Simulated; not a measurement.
# C8H8O5Ru: single points with varied inputs

Aim: run C8H8O5Ru under a spread of inputs, and see what each costs and gives.

Computed with an electronic-structure code, Gaussian basis. Level: the settings change from run to run.

## (1) The relaxed structure

The structure was relaxed beforehand with PBE0-D4 in a triple-zeta def2 set. Ru takes a core potential in def2 sets; no spin-orbit term is included.

SMILES `[O+]#[C][Ru-5]([C]#[O+])([C]#[O+])([C]#[O+])[O+]1CCCC1`, 22 atoms, charge 0, spin multiplicity 1.

Atoms are counted from 1 here; the program's logs count them from 0.

Bond lengths: O1–C2 1.135 Å, C2–Ru3 1.939 Å, Ru3–C4 1.883 Å, Ru3–C6 1.884 Å, Ru3–C8 1.924 Å, Ru3–O10 2.421 Å, C4–O5 1.146 Å, C6–O7 1.146 Å, C8–O9 1.138 Å, O10–C11 1.428 Å, O10–C14 1.428 Å, C11–C12 1.524 Å, C11–H15 1.088 Å, C11–H16 1.098 Å, C12–C13 1.542 Å, C12–H17 1.091 Å, C12–H18 1.090 Å, C13–C14 1.527 Å and more. Angles: O1–C2–Ru3 179.3°, C2–Ru3–C4 90.1°, C2–Ru3–C6 90.0°, C2–Ru3–C8 179.4°, C2–Ru3–O10 87.1°, C4–Ru3–C6 124.3°, C4–Ru3–C8 89.6°, C4–Ru3–O10 117.9°, C6–Ru3–C8 89.7°, C6–Ru3–O10 117.7°, C8–Ru3–O10 93.5°, Ru3–C4–O5 170.5°, Ru3–C6–O7 170.5°, Ru3–C8–O9 179.8°, Ru3–O10–C11 118.3°, Ru3–O10–C14 118.6°, C11–O10–C14 104.9°, O10–C11–C12 105.1° and more.

## (2) r2SCAN0/def2-TZVPP

The input, in.yaml:

```yaml
crystal:
  periodic: [false, false, false]
  atoms:
    - {symbol: O, position_ang: [1.238297, -1.093732, -3.721736]}
    - {symbol: C, position_ang: [0.563853, -0.555164, -2.984699]}
    - {symbol: Ru, position_ang: [-0.576245, 0.356746, -1.709081]}
    - {symbol: C, position_ang: [-2.042040, -0.683159, -2.272547]}
    - {symbol: O, position_ang: [-2.966074, -1.175902, -2.739016]}
    - {symbol: C, position_ang: [-0.098190, 2.014102, -2.466952]}
    - {symbol: O, position_ang: [0.041532, 2.996629, -3.040603]}
    - {symbol: C, position_ang: [-1.719437, 1.268858, -0.458448]}
    - {symbol: O, position_ang: [-2.393415, 1.807300, 0.283908]}
    - {symbol: O, position_ang: [0.852608, -0.543048, 0.025612]}
    - {symbol: C, position_ang: [0.315236, -1.537786, 0.897167]}
    - {symbol: C, position_ang: [-0.206433, -0.768650, 2.105140]}
    - {symbol: C, position_ang: [0.651783, 0.512515, 2.117989]}
    - {symbol: C, position_ang: [1.540775, 0.366381, 0.884918]}
    - {symbol: H, position_ang: [-0.444380, -2.089033, 0.346493]}
    - {symbol: H, position_ang: [1.123796, -2.223372, 1.181372]}
    - {symbol: H, position_ang: [-1.262334, -0.525844, 1.980418]}
    - {symbol: H, position_ang: [-0.108073, -1.350060, 3.022336]}
    - {symbol: H, position_ang: [1.248524, 0.606321, 3.025817]}
    - {symbol: H, position_ang: [0.023837, 1.400831, 2.044733]}
    - {symbol: H, position_ang: [2.511811, -0.072597, 1.146070]}
    - {symbol: H, position_ang: [1.704550, 1.288666, 0.331100]}
basis:
  gaussian: {orbitals: def2-TZVPP}
hamiltonian: {xc: {name: r2SCAN0}}
output: {forces: true}
```

The run is started by

```console
$ dft run in.yaml --threads 10 --pin off --events-out ev --progress --plain --max-ram 110592MiB --backend cuda --devices 0, --max-vram 75GiB
```

Standard output:

```text
Functional definition: r2SCAN0
  name "r2SCAN0"
  cite "Bursch, Neugebauer, Ehlert & Grimme, J. Chem. Phys. 156, 134105 (2022) doi:10.1063/5.0086040"
  cite "Furness, Kaplan, Ning, Perdew & Sun, J. Phys. Chem. Lett. 11, 8208 (2020) doi:10.1021/acs.jpclett.0c02405"
  cite "Furness, Kaplan, Ning, Perdew & Sun, J. Phys. Chem. Lett. 11, 9248 (2020) doi:10.1021/acs.jpclett.0c03077"
  parent r2scan
  parameter a = 0.25
  parameter k0 = 0.174
  parameter k1 = 0.065
  parameter a1 = 4.9479
  exchange = (1 - a)*r2scan_x(k0 = k0, k1 = k1, a1 = a1) + a*exact_x
  correlation = r2scan_c
3048 factors; their error is unknown
mean field evaluation 1: about -21227.6485 eV, gradient 8.4e1 eV
mean field evaluation 2: about -21207.1068 eV, gradient 1.3e2 eV
mean field evaluation 4: about -21240.5419 eV, gradient 1.7e1 eV
mean field evaluation 8: about -21241.0389 eV, gradient 2.5e-1 eV
mean field evaluation 16: about -21241.0790 eV, gradient 8.8e-3 eV
mean field -21241.07898852 eV, -780.5952551078 hartree, gradient 4.0e-5 eV, S^2 0.000000; 0 other end points of the search recorded, 0 dependent functions left out
the calculation of the forces begins
reference -21241.07900372 eV, -780.5952556661 hartree; 56, 56 occupied and 515, 515 virtual orbitals, 3048 factors
Total energy: -21241.07900372 eV, -780.5952556661 hartree
Atom 0 at     1.238297    -1.093732    -3.721736 Å, force    -0.385247     0.307917     0.417317 eV/Å
Atom 1 at     0.563853    -0.555164    -2.984699 Å, force     0.355324    -0.284101    -0.377158 eV/Å
Atom 2 at    -0.576245     0.356746    -1.709081 Å, force    -0.066607     0.043418    -0.083905 eV/Å
Atom 3 at    -2.042040    -0.683159    -2.272547 Å, force    -0.382446    -0.211501    -0.186857 eV/Å
Atom 4 at    -2.966074    -1.175902    -2.739016 Å, force     0.474842     0.261288     0.233096 eV/Å
Atom 5 at    -0.098190     2.014102    -2.466952 Å, force     0.065910     0.411124    -0.232873 eV/Å
Atom 6 at     0.041532     2.996629    -3.040603 Å, force    -0.080230    -0.509327     0.290091 eV/Å
Atom 7 at    -1.719437     1.268858    -0.458448 Å, force    -0.318663     0.256934     0.379609 eV/Å
Atom 8 at    -2.393415     1.807300     0.283908 Å, force     0.366578    -0.294174    -0.413000 eV/Å
Atom 9 at     0.852608    -0.543048     0.025612 Å, force    -0.043416     0.026718     0.092531 eV/Å
Atom 10 at     0.315236    -1.537786     0.897167 Å, force     0.017597    -0.128395    -0.025003 eV/Å
Atom 11 at    -0.206433    -0.768650     2.105140 Å, force    -0.091267    -0.041647     0.069926 eV/Å
Atom 12 at     0.651783     0.512515     2.117989 Å, force     0.003467     0.097430     0.076306 eV/Å
Atom 13 at     1.540775     0.366381     0.884918 Å, force     0.125845     0.039733    -0.029999 eV/Å
Atom 14 at    -0.444380    -2.089033     0.346493 Å, force     0.125597     0.094250     0.088068 eV/Å
Atom 15 at     1.123796    -2.223372     1.181372 Å, force    -0.122441     0.125646    -0.050420 eV/Å
Atom 16 at    -1.262334    -0.525844     1.980418 Å, force     0.167592    -0.033919     0.011709 eV/Å
Atom 17 at    -0.108073    -1.350060     3.022336 Å, force    -0.015370     0.093187    -0.153280 eV/Å
Atom 18 at     1.248524     0.606321     3.025817 Å, force    -0.095188    -0.016302    -0.151926 eV/Å
Atom 19 at     0.023837     1.400831     2.044733 Å, force     0.096966    -0.142446     0.005395 eV/Å
Atom 20 at     2.511811    -0.072597     1.146070 Å, force    -0.167714     0.057752    -0.047357 eV/Å
Atom 21 at     1.704550     1.288666     0.331100 Å, force    -0.031127    -0.153587     0.087730 eV/Å
Dipole moment:     0.498663    -0.313861     1.005554 e Å
```

Wall time 3.1 s (1 × H100 with 10 threads of AMD EPYC 7R13, shared host); peak host memory 1.4 GiB.

Largest force 0.646 eV/Å, dipole 5.60 D.

## (3) PBE0/def2-SVP

This run has unrestricted orbitals, D3(BJ) dispersion.

Changes to in.yaml since step 2:

```diff
@@ -26,4 +26,5 @@
 basis:
-  gaussian: {orbitals: def2-TZVPP}
-hamiltonian: {xc: {name: r2SCAN0}}
+  gaussian: {orbitals: def2-SVP}
+magnetization: {spin_polarized: true, initial_magnetization: 0}
+hamiltonian: {xc: {name: PBE0}, dispersion: d3bj}
 output: {forces: true}
```

The run is started by

```console
$ dft run in.yaml --threads 10 --pin off --events-out ev --progress --plain --max-ram 110592MiB --backend cpu
```

Standard output:

```text
Functional definition: PBE0
  name "PBE0"
  cite "Adamo & Barone, J. Chem. Phys. 110, 6158 (1999) doi:10.1063/1.478522"
  cite "Perdew, Burke & Ernzerhof, Phys. Rev. Lett. 77, 3865 (1996) doi:10.1103/PhysRevLett.77.3865"
  parent pbe
  parameter a = 0.25
  parameter kappa = 0.804
  parameter beta = 0.06672455060314922
  exchange = (1 - a)*pbe_x(kappa = kappa, mu = beta*pi^2/3) + a*exact_x
  correlation = pbe_c(beta = beta)
2552 factors; integrals over basis functions are off by at most 1.5e-3 eV
mean field evaluation 1: about -21198.4520 eV, gradient 5.2e1 eV
mean field evaluation 2: about -21165.0324 eV, gradient 1.0e2 eV
mean field evaluation 4: about -21209.3751 eV, gradient 1.0e1 eV
mean field evaluation 8: about -21210.6175 eV, gradient 1.4e0 eV
mean field evaluation 16: about -21210.6279 eV, gradient 2.6e-3 eV
mean field -21210.62786655 eV, -779.4761970157 hartree, gradient 1.5e-5 eV, S^2 0.000000; 0 other end points of the search recorded, 0 dependent functions left out
the calculation of the forces begins
reference -21210.62791374 eV, -779.4761987500 hartree; 56, 56 occupied and 197, 197 virtual orbitals, 2552 factors
Total energy: -21211.33616921 eV, -779.5022266586 hartree
Atom 0 at     1.238297    -1.093732    -3.721736 Å, force     0.390221    -0.310509    -0.421063 eV/Å
Atom 1 at     0.563853    -0.555164    -2.984699 Å, force    -0.288540     0.234784     0.391610 eV/Å
Atom 2 at    -0.576245     0.356746    -1.709081 Å, force     0.131588    -0.081456     0.163082 eV/Å
Atom 3 at    -2.042040    -0.683159    -2.272547 Å, force     0.336193     0.177750     0.171142 eV/Å
Atom 4 at    -2.966074    -1.175902    -2.739016 Å, force    -0.447177    -0.239680    -0.225663 eV/Å
Atom 5 at    -0.098190     2.014102    -2.466952 Å, force    -0.051154    -0.355833     0.210446 eV/Å
Atom 6 at     0.041532     2.996629    -3.040603 Å, force     0.069483     0.476178    -0.278220 eV/Å
Atom 7 at    -1.719437     1.268858    -0.458448 Å, force     0.364997    -0.286845    -0.312389 eV/Å
Atom 8 at    -2.393415     1.807300     0.283908 Å, force    -0.391193     0.313661     0.446315 eV/Å
Atom 9 at     0.852608    -0.543048     0.025612 Å, force    -0.106361     0.067257     0.112911 eV/Å
Atom 10 at     0.315236    -1.537786     0.897167 Å, force     0.079520     0.349190    -0.107840 eV/Å
Atom 11 at    -0.206433    -0.768650     2.105140 Å, force     0.213439     0.105139    -0.150989 eV/Å
Atom 12 at     0.651783     0.512515     2.117989 Å, force    -0.019398    -0.229580    -0.162529 eV/Å
Atom 13 at     1.540775     0.366381     0.884918 Å, force    -0.285052    -0.221822    -0.098130 eV/Å
Atom 14 at    -0.444380    -2.089033     0.346493 Å, force    -0.201026    -0.164105    -0.160256 eV/Å
Atom 15 at     1.123796    -2.223372     1.181372 Å, force     0.190337    -0.183553     0.068785 eV/Å
Atom 16 at    -1.262334    -0.525844     1.980418 Å, force    -0.289841     0.063832    -0.029649 eV/Å
Atom 17 at    -0.108073    -1.350060     3.022336 Å, force     0.008496    -0.160880     0.249806 eV/Å
Atom 18 at     1.248524     0.606321     3.025817 Å, force     0.158101     0.043170     0.248249 eV/Å
Atom 19 at     0.023837     1.400831     2.044733 Å, force    -0.171737     0.246479    -0.014428 eV/Å
Atom 20 at     2.511811    -0.072597     1.146070 Å, force     0.248199    -0.094792     0.062335 eV/Å
Atom 21 at     1.704550     1.288666     0.331100 Å, force     0.060904     0.251617    -0.163523 eV/Å
Dipole moment:     0.471025    -0.296590     0.967214 e Å
```

Run time: 7 s. Hardware: 10 threads of AMD EPYC 7R13, shared host; peak memory 1.6 GiB.

Largest force 0.671 eV/Å, dipole 5.36 D, ⟨S²⟩ 0.000.

## (4) revPBE/x2c-TZVPPall

This run has D3(BJ) dispersion.

Changes to in.yaml since step 3:

```diff
@@ -26,5 +26,4 @@
 basis:
-  gaussian: {orbitals: def2-SVP}
-magnetization: {spin_polarized: true, initial_magnetization: 0}
-hamiltonian: {xc: {name: PBE0}, dispersion: d3bj}
+  gaussian: {orbitals: x2c-TZVPPall}
+hamiltonian: {xc: {name: revPBE}, dispersion: d3bj}
 output: {forces: true}
```

The run is started by

```console
$ dft run in.yaml --threads 10 --pin off --events-out ev --progress --plain --max-ram 110592MiB --backend cuda --devices 0, --max-vram 75GiB
```

Standard output:

```text
Functional definition: revPBE
  name "revPBE"
  cite "Zhang & Yang, Phys. Rev. Lett. 80, 890 (1998) doi:10.1103/PhysRevLett.80.890"
  cite "Perdew, Burke & Ernzerhof, Phys. Rev. Lett. 77, 3865 (1996) doi:10.1103/PhysRevLett.77.3865"
  parameter kappa = 1.245
  parameter beta = 0.06672455060314922
  exchange = pbe_x(kappa = kappa, mu = beta*pi^2/3)
  correlation = pbe_c(beta = beta)
3213 factors; their error is unknown
mean field evaluation 1: about -141931.4227 eV, gradient 1.0e2 eV
mean field evaluation 2: about -141834.8131 eV, gradient 2.4e2 eV
mean field evaluation 4: about -141951.5943 eV, gradient 2.9e1 eV
mean field evaluation 8: about -141953.4866 eV, gradient 1.7e0 eV
mean field evaluation 16: about -141953.4310 eV, gradient 1.7e-1 eV
mean field -141953.43099661 eV, -5216.6923696339 hartree, gradient 5.4e-5 eV, S^2 0.000000; 0 other end points of the search recorded, 0 dependent functions left out
the calculation of the forces begins
reference -141953.43108397 eV, -5216.6923728446 hartree; 70, 70 occupied and 524, 524 virtual orbitals, 3213 factors
Total energy: -141955.24370343 eV, -5216.7589853809 hartree
Relativity: scalar
Atom 0 at     1.238297    -1.093732    -3.721736 Å, force     1.330271    -1.061667    -1.453144 eV/Å
Atom 1 at     0.563853    -0.555164    -2.984699 Å, force    -1.123896     0.894999     1.222215 eV/Å
Atom 2 at    -0.576245     0.356746    -1.709081 Å, force     0.159100    -0.098326     0.202584 eV/Å
Atom 3 at    -2.042040    -0.683159    -2.272547 Å, force     1.272541     0.566211     0.715518 eV/Å
Atom 4 at    -2.966074    -1.175902    -2.739016 Å, force    -1.660567    -0.869746    -0.846324 eV/Å
Atom 5 at    -0.098190     2.014102    -2.466952 Å, force    -0.082772    -1.314388     0.854302 eV/Å
Atom 6 at     0.041532     2.996629    -3.040603 Å, force     0.235947     1.762032    -1.038360 eV/Å
Atom 7 at    -1.719437     1.268858    -0.458448 Å, force     1.087836    -0.868073    -1.171682 eV/Å
Atom 8 at    -2.393415     1.807300     0.283908 Å, force    -1.305631     1.042713     1.432116 eV/Å
Atom 9 at     0.852608    -0.543048     0.025612 Å, force     0.075985    -0.052656    -0.820704 eV/Å
Atom 10 at     0.315236    -1.537786     0.897167 Å, force    -0.180229    -0.408401     0.164490 eV/Å
Atom 11 at    -0.206433    -0.768650     2.105140 Å, force    -0.194309    -0.069653     0.183356 eV/Å
Atom 12 at     0.651783     0.512515     2.117989 Å, force    -0.007145     0.201453     0.186520 eV/Å
Atom 13 at     1.540775     0.366381     0.884918 Å, force     0.294905     0.337947     0.159350 eV/Å
Atom 14 at    -0.444380    -2.089033     0.346493 Å, force    -0.152429    -0.102927    -0.126875 eV/Å
Atom 15 at     1.123796    -2.223372     1.181372 Å, force     0.178701    -0.161451     0.069124 eV/Å
Atom 16 at    -1.262334    -0.525844     1.980418 Å, force    -0.199536     0.047258    -0.031889 eV/Å
Atom 17 at    -0.108073    -1.350060     3.022336 Å, force     0.022172    -0.116338     0.193020 eV/Å
Atom 18 at     1.248524     0.606321     3.025817 Å, force     0.121013     0.015211     0.190427 eV/Å
Atom 19 at     0.023837     1.400831     2.044733 Å, force    -0.120006     0.167974    -0.020756 eV/Å
Atom 20 at     2.511811    -0.072597     1.146070 Å, force     0.223626    -0.093821     0.063778 eV/Å
Atom 21 at     1.704550     1.288666     0.331100 Å, force     0.024423     0.181649    -0.127066 eV/Å
Dipole moment:     0.475531    -0.299444     0.966697 e Å
```

Wall time 3.6 s (1 × H100 with 10 threads of AMD EPYC 7R13, shared host); peak host memory 1.2 GiB.

Largest force 2.238 eV/Å, dipole 5.37 D.

## (5) BLYP/x2c-TZVPPall

Options: finite nuclei, D4 dispersion.

Changes to in.yaml since step 4:

```diff
@@ -26,4 +26,3 @@
 basis:
-  gaussian: {orbitals: x2c-TZVPPall}
-hamiltonian: {xc: {name: revPBE}, dispersion: d3bj}
-output: {forces: true}
+  gaussian: {orbitals: x2c-TZVPPall, nuclear_model: gaussian}
+hamiltonian: {xc: {name: BLYP}, dispersion: d4}
```

The command is unchanged.

Standard output:

```text
Functional definition: BLYP
  name "BLYP"
  cite "Becke, Phys. Rev. A 38, 3098 (1988) doi:10.1103/PhysRevA.38.3098"
  cite "Lee, Yang & Parr, Phys. Rev. B 37, 785 (1988) doi:10.1103/PhysRevB.37.785"
  parameter beta = 0.0042
  parameter a = 0.04918
  parameter b = 0.132
  parameter c = 0.2533
  parameter d = 0.349
  exchange = b88_x(beta = beta)
  correlation = lyp_c(a = a, b = b, c = c, d = d)
3213 factors; their error is unknown
mean field evaluation 1: about -141935.9443 eV, gradient 1.1e2 eV
mean field evaluation 2: about -141848.0933 eV, gradient 2.4e2 eV
mean field evaluation 4: about -141958.5381 eV, gradient 3.9e1 eV
mean field evaluation 8: about -141961.4371 eV, gradient 1.1e0 eV
mean field evaluation 16: about -141961.3761 eV, gradient 4.0e-2 eV
mean field -141961.37614797 eV, -5216.9843485610 hartree, gradient 3.6e-5 eV, S^2 0.000000; 0 other end points of the search recorded, 0 dependent functions left out
reference -141961.37670592 eV, -5216.9843690652 hartree; 70, 70 occupied and 524, 524 virtual orbitals, 3213 factors
Total energy: -141962.99056260 eV, -5217.0436772045 hartree
Relativity: scalar
```

It took 2.8 s on 1 × H100 with 10 threads of AMD EPYC 7R13, shared host; peak host memory 1.2 GiB.

## (6) revPBE0/def2-SVP

Changes to in.yaml since step 5:

```diff
@@ -26,3 +26,4 @@
 basis:
-  gaussian: {orbitals: x2c-TZVPPall, nuclear_model: gaussian}
-hamiltonian: {xc: {name: BLYP}, dispersion: d4}
+  gaussian: {orbitals: def2-SVP}
+hamiltonian: {xc: {name: revPBE0}}
+output: {forces: true}
```

The run is started by

```console
$ dft run in.yaml --threads 10 --pin off --events-out ev --progress --plain --max-ram 110592MiB --backend cpu
```

Standard output:

```text
Functional definition: revPBE0
  name "revPBE0"
  cite "Zhang & Yang, Phys. Rev. Lett. 80, 890 (1998) doi:10.1103/PhysRevLett.80.890"
  cite "Adamo & Barone, J. Chem. Phys. 110, 6158 (1999) doi:10.1063/1.478522"
  cite "Perdew, Burke & Ernzerhof, Phys. Rev. Lett. 77, 3865 (1996) doi:10.1103/PhysRevLett.77.3865"
  parameter a = 0.25
  parameter kappa = 1.245
  parameter beta = 0.06672455060314922
  exchange = (1 - a)*pbe_x(kappa = kappa, mu = beta*pi^2/3) + a*exact_x
  correlation = pbe_c(beta = beta)
2552 factors; integrals over basis functions are off by at most 1.5e-3 eV
mean field evaluation 1: about -21211.1280 eV, gradient 7.3e1 eV
mean field evaluation 2: about -21175.5755 eV, gradient 1.5e2 eV
mean field evaluation 4: about -21221.8775 eV, gradient 1.4e1 eV
mean field evaluation 8: about -21223.1039 eV, gradient 2.0e0 eV
mean field evaluation 16: about -21223.1142 eV, gradient 4.2e-3 eV
mean field -21223.11423929 eV, -779.9350627503 hartree, gradient 2.4e-5 eV, S^2 0.000000; 0 other end points of the search recorded, 0 dependent functions left out
the calculation of the forces begins
reference -21223.11429798 eV, -779.9350649071 hartree; 56, 56 occupied and 197, 197 virtual orbitals, 2552 factors
Total energy: -21223.11429798 eV, -779.9350649071 hartree
Atom 0 at     1.238297    -1.093732    -3.721736 Å, force     0.542493    -0.432152    -0.590395 eV/Å
Atom 1 at     0.563853    -0.555164    -2.984699 Å, force    -0.337281     0.273647     0.433737 eV/Å
Atom 2 at    -0.576245     0.356746    -1.709081 Å, force     0.097305    -0.059451     0.088289 eV/Å
Atom 3 at    -2.042040    -0.683159    -2.272547 Å, force     0.409980     0.191511     0.221728 eV/Å
Atom 4 at    -2.966074    -1.175902    -2.739016 Å, force    -0.663004    -0.351749    -0.337599 eV/Å
Atom 5 at    -0.098190     2.014102    -2.466952 Å, force    -0.035907    -0.424870     0.268181 eV/Å
Atom 6 at     0.041532     2.996629    -3.040603 Å, force     0.099036     0.704364    -0.414711 eV/Å
Atom 7 at    -1.719437     1.268858    -0.458448 Å, force     0.386767    -0.306370    -0.390395 eV/Å
Atom 8 at    -2.393415     1.807300     0.283908 Å, force    -0.553788     0.441321     0.590155 eV/Å
Atom 9 at     0.852608    -0.543048     0.025612 Å, force    -0.047187     0.029829     0.024491 eV/Å
Atom 10 at     0.315236    -1.537786     0.897167 Å, force     0.066778     0.170276    -0.106122 eV/Å
Atom 11 at    -0.206433    -0.768650     2.105140 Å, force     0.114724     0.062657    -0.031589 eV/Å
Atom 12 at     0.651783     0.512515     2.117989 Å, force    -0.016054    -0.125492    -0.041271 eV/Å
Atom 13 at     1.540775     0.366381     0.884918 Å, force    -0.129023    -0.134782    -0.098866 eV/Å
Atom 14 at    -0.444380    -2.089033     0.346493 Å, force    -0.197347    -0.188885    -0.146109 eV/Å
Atom 15 at     1.123796    -2.223372     1.181372 Å, force     0.192103    -0.210761     0.071916 eV/Å
Atom 16 at    -1.262334    -0.525844     1.980418 Å, force    -0.296236     0.049394    -0.004130 eV/Å
Atom 17 at    -0.108073    -1.350060     3.022336 Å, force     0.002864    -0.170537     0.269141 eV/Å
Atom 18 at     1.248524     0.606321     3.025817 Å, force     0.165106     0.051445     0.267776 eV/Å
Atom 19 at     0.023837     1.400831     2.044733 Å, force    -0.160005     0.256934     0.010675 eV/Å
Atom 20 at     2.511811    -0.072597     1.146070 Å, force     0.273608    -0.085322     0.064993 eV/Å
Atom 21 at     1.704550     1.288666     0.331100 Å, force     0.085067     0.258996    -0.149896 eV/Å
Dipole moment:     0.470013    -0.295977     0.965364 e Å
```

Wall time 4.1 s (10 threads of AMD EPYC 7R13, shared host); peak memory 1.1 GiB.

Largest force 0.922 eV/Å, dipole 5.35 D.

(Continued in part 2 of 2.)
